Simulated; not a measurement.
# HfO₂ with one O vacancy: a line through an energy map, part 2 of 2

Aim: follow the energy of HfO₂ with one O vacancy (14 atoms in the cell, cell charge +2) along one coordinate, path of O12 from its site (0) to the vacancy (1), 2.522 Å, with the other held at shift of O12 across the path, along [1 0 0] = −0.375 Å.

DFT PBEsol, scalar-relativistic, plane waves, PAW. The steps go on from the part before.

### 6 Point (0.375, −0.375 Å)

The input, input.yaml:

```yaml
crystal:
  lattice:
    - [0.0, 0.0, 5.0445920065]
    - [5.0445920065, -2.5222960033, 2.5222960033]
    - [2.5222960033, 5.0445920065, 2.5222960033]
  atoms:
    - { symbol: Hf, position: [0.8, 0.6, 0.8] }
    - { symbol: Hf, position: [1.0, 1.0, 0.0] }
    - { symbol: Hf, position: [0.2, 0.4, 0.2] }
    - { symbol: Hf, position: [0.4, 0.8, 0.4] }
    - { symbol: Hf, position: [0.6, 0.2, 0.6] }
    - { symbol: O, position: [0.25, 0.5, 0.5] }
    - { symbol: O, position: [0.45, 0.9, 0.7] }
    - { symbol: O, position: [0.65, 0.3, 0.9] }
    - { symbol: O, position: [0.85, 0.7, 0.1] }
    - { symbol: O, position: [0.15, 0.3, 0.9] }
    - { symbol: O, position: [0.35, 0.7, 0.1] }
    - { symbol: O, position: [0.4071022195, 0.040530374, 0.270265187] }
    - { symbol: O, position: [0.75, 0.5, 0.5] }
    - { symbol: O, position: [0.95, 0.9, 0.7] }
total_charge: 2
basis:
  ecutwfc: 420
kpoints:
  mp_grid: { grid: [4, 4, 4] }
hamiltonian:
  xc: pbesol
  pseudopotentials: { kind: paw, paw: { folder: soft_1 } }
scf:
  occupations: { method: gaussian, width: 0.05 }
output:
  forces: true
  stress: true
  eigenvalues: true
  write_density: true
  write_potential: true
  elf: true
  volumetric_format: npy
```

Run with:

```console
> dft run input.yaml --threads 4 --pin off --max-ram 8192MiB --backend cpu --events-out ev --progress --plain --runs-dir out
```

The log of the run (excerpt; [...] marks lines left out):

```text
Warning: <dir> the record states the generating functional pbe (its physics header spells it `PBE`), which answers neither for hamiltonian.xc's functional nor for the pbesol family's — results may be inconsistent (PPs are generated against a specific XC)
[...]
Warning: RAYON_NUM_THREADS=4 ignored (pool sized by the plan → 4); use --threads N
[...]
Pseudopotentials: kind: paw
Pseudopotential: Hf, paw, valence charge 26, recommended cutoff 420 eV (normal), <dir>
Pseudopotential: O, paw, valence charge 6, recommended cutoff 420 eV (normal), <dir>
Functional definition: PBEsol
[...]
Crystal: 14 atoms, lattice volume = 160.468 Å³
Basis set: ecut = 420 eV, 3149 PW (Γ), exchange–correlation on 72×90×90 points (8 copies of the dense FFT grid, shifted against one another)
Bands: 110, of which v1, the nominal top of the filled ones, is band 91 counted from 1 (90 counted from 0)
Symmetry: 1 space group operations
Space group: P1 (ITA 1), of the structure as read, at distance tolerance 5.4e-5 Å
k-points: 36 of 64 (time reversal used)
[...]
SCF iter  12: F=-83092.959501 eV  HF=-83092.959501 eV  |F-HF|=9.74e-9  |Δ(HF+E_count)|=   2.43e-8  Δρ=3.86e-6  dr2=2.51e-8  ethr=5.49e-11  ⟨swp⟩=13.2  Hψ=38598  notcnv=0
[...]
SCF converged after 12 iterations
Free energy (F): -83092.959501 eV
[...]
E sigma→0 (E₀):  -83092.959350 eV
Entropy (-TS):   -0.000303 eV (-0.022 meV/atom)
Fermi energy:    14.594190 eV
[...]
--- Forces (eV/Å), atoms counted from 1 ---
  atom   1  Hf     0.18602272     0.04017530     0.12312473
  atom   2  Hf    -4.42801061    -3.34166314    -0.89032064
  atom   3  Hf     3.41155515    -2.60704105     0.53742955
  atom   4  Hf   -13.79489840    18.42622873    -3.06786289
  atom   5  Hf     4.17704087     3.83125983    -0.60924888
  atom   6  O     -2.79675308     0.85716087    -0.60362833
  atom   7  O      0.70468355    -0.69796391     0.15780948
  atom   8  O     -0.33066707     0.78443721    -0.00390423
[...]
--- Stress (GPa, compression-positive) ---
       14.494843     -15.883453       3.648755
      -15.883453      25.132670      -5.704987
        3.648756      -5.704987      13.028806
  P = ⅓ Tr σ = 17.5521 GPa (175.521 kbar)
--- Band table (eV; the first three rows and the last of 36) ---
[...]
```

Wall time 19 s (4 threads of Intel Xeon 6975P-C (Granite Rapids), shared host); peak memory 0.98 GiB.

### 7 Grid point (0.500, −0.375 Å)

Edit input.yaml of step 6 so:

```diff
@@ -17,3 +17,3 @@
     - { symbol: O, position: [0.35, 0.7, 0.1] }
-    - { symbol: O, position: [0.4071022195, 0.040530374, 0.270265187] }
+    - { symbol: O, position: [0.3446022195, 0.040530374, 0.270265187] }
     - { symbol: O, position: [0.75, 0.5, 0.5] }
```

Run with:

```console
> dft run input.yaml --threads 4 --pin off --max-ram 8192MiB --backend cpu --events-out ev --progress --plain --runs-dir out
```

The log of the run (excerpt; [...] marks lines left out):

```text
Warning: <dir> the record states the generating functional pbe (its physics header spells it `PBE`), which answers neither for hamiltonian.xc's functional nor for the pbesol family's — results may be inconsistent (PPs are generated against a specific XC)
[...]
Warning: RAYON_NUM_THREADS=4 ignored (pool sized by the plan → 4); use --threads N
[...]
Pseudopotentials: kind: paw
Pseudopotential: Hf, paw, valence charge 26, recommended cutoff 420 eV (normal), <dir>
Pseudopotential: O, paw, valence charge 6, recommended cutoff 420 eV (normal), <dir>
Functional definition: PBEsol
[...]
Crystal: 14 atoms, lattice volume = 160.468 Å³
Basis set: ecut = 420 eV, 3149 PW (Γ), exchange–correlation on 72×90×90 points (8 copies of the dense FFT grid, shifted against one another)
Bands: 110, of which v1, the nominal top of the filled ones, is band 91 counted from 1 (90 counted from 0)
Symmetry: 2 space group operations
Space group: Cm (ITA 8), of the structure as read, at distance tolerance 5.4e-5 Å
k-points: 24 of 64 (time reversal used)
[...]
SCF iter  12: F=-83092.237209 eV  HF=-83092.237209 eV  |F-HF|=1.10e-8  |Δ(HF+E_count)|=   1.45e-8  Δρ=3.72e-6  dr2=2.16e-8  ethr=5.49e-11  ⟨swp⟩=13.0  Hψ=24948  notcnv=0
[...]
SCF converged after 12 iterations
Free energy (F): -83092.237209 eV
[...]
E sigma→0 (E₀):  -83092.236804 eV
Entropy (-TS):   -0.000809 eV (-0.058 meV/atom)
Fermi energy:    14.532517 eV
[...]
--- Forces (eV/Å), atoms counted from 1 ---
  atom   1  Hf     0.17665860     0.01899313     0.00000000
  atom   2  Hf    -4.58298061    -3.46332153    -0.00000000
  atom   3  Hf     3.66031452    -2.71671734     0.00000000
  atom   4  Hf   -16.22604108    21.91964586    -0.00000000
  atom   5  Hf     4.30216306     3.87753643     0.00000000
  atom   6  O     -2.74090664     0.62161682    -0.36844052
  atom   7  O      0.78051292    -1.00520718     0.14513695
  atom   8  O     -0.45835079     1.18231050    -0.04979984
[...]
--- Stress (GPa, compression-positive) ---
       16.705750     -19.164538      -0.000000
      -19.164538      29.708191      -0.000000
       -0.000000      -0.000000      12.634419
  P = ⅓ Tr σ = 19.6828 GPa (196.828 kbar)
--- Band table (eV; the first three rows and the last of 24) ---
[...]
```

It took 13 s on 4 threads of Intel Xeon 6975P-C (Granite Rapids), shared host; peak memory 0.89 GiB.

### 8 Results

The summary covers parts 1 to 2.

```
path of O12 from its site (0) to the vacancy (1), 2.522 Å  step  energy (eV)  slope (eV per unit fraction)  band gap on the k-mesh (eV)  largest force on an atom (eV/Å)
                                                   −0.125     3         0.44                          −7.0                         0.59                              8.4
                                                    0.000     4         0.00                           0.0                         0.64                              5.5
                                                    0.125     5         0.43                           6.9                         0.60                              8.4
                                                    0.250     –         1.66                          12.2                         0.39                             15.3
                                                    0.375     6         3.18                          10.5                         0.10                             23.2
                                                    0.500     7         3.90                           0.0                         0.00                             27.3
                                                    0.625     –         3.18                         −10.5                         0.10                             23.2
                                                    0.750     –         1.66                         −12.2                         0.39                             15.3
                                                    0.875     –         0.43                          −6.9                         0.60                              8.4
                                                    1.000     –         0.00                           0.0                         0.64                              5.5
                                                    1.125     –         0.44                           7.0                         0.59                              8.4
```

Energies count from the lowest point of the line. Rows without a step come from runs not printed here or follow by symmetry. Slopes come from the forces (and the stress, where the cell changes), not from differences of energies.

**Reading.** The lowest point of the line is at 0.000. The line crosses 2 dips, all of one depth. Energies and slopes round the minimum, fitted together, put the minimum at 0.0006, with a curvature of about 56 eV per (unit fraction)². The highest point computed, at 0.500, lies 3.90 eV above the lowest. The gap on the mesh reads zero on part of the line; semilocal functionals close small gaps early. This is one cut through a surface in two coordinates; the map's lowest point lies off it. The cell is charged and small, and no correction for images or background is made. The gap on the mesh closes on part of the grid. These runs have no spin-orbit coupling; with Hf it would split and shift bands. Where forces pass 15 eV/Å atoms stand far too close, the PAW spheres overlap strongly and those numbers are rough.
